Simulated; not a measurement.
TiNbC2, 4 atoms in the cell. It takes space group R-3m (No. 166, trigonal). The conventional cell has a = 3.130 Å, b = 3.130 Å, c = 15.290 Å, α = 90.00°, β = 90.00°, γ = 120.00°. Nb (site symmetry -3m) is surrounded by 6 C at 2.23 Å. Ti (site symmetry -3m) is surrounded by 6 C at 2.19 Å. C (site symmetry 3m) has 3 Ti at 2.19 Å and 3 Nb at 2.23 Å as nearest neighbours. The cell comes from a database or a generator and needn't be the stable form of this composition.

```yaml
Program: an electronic-structure code
Task: phonons
Functional: PBEsol
Potentials_or_basis: all-electron LAPW, scalar-relativistic
Cutoff: 297 eV (chosen from the basis error)
Basis_error_allowed: 0.002 eV/atom
k_mesh: 10 × 10 × 10
Occupations: fermi-dirac, width 0.05 eV
Spin: no spin polarisation
```

Potentials or basis: all-electron LAPW, scalar-relativistic.

Command:

```console
$ dft run input.yaml --threads 2 --pin off --max-ram 8192MiB --backend cpu --events-out ev --progress --plain --runs-dir out
```

Hardware: 2 threads of Arm Neoverse V2 (shared host).

Task: How long does it take, and how much memory?

Result: Wall time 7.2 min on 2 threads of Arm Neoverse V2 (shared host), peak memory 1.2 GiB. Counts: scf iterations 50, plane waves 501, k points 116, bands 37.
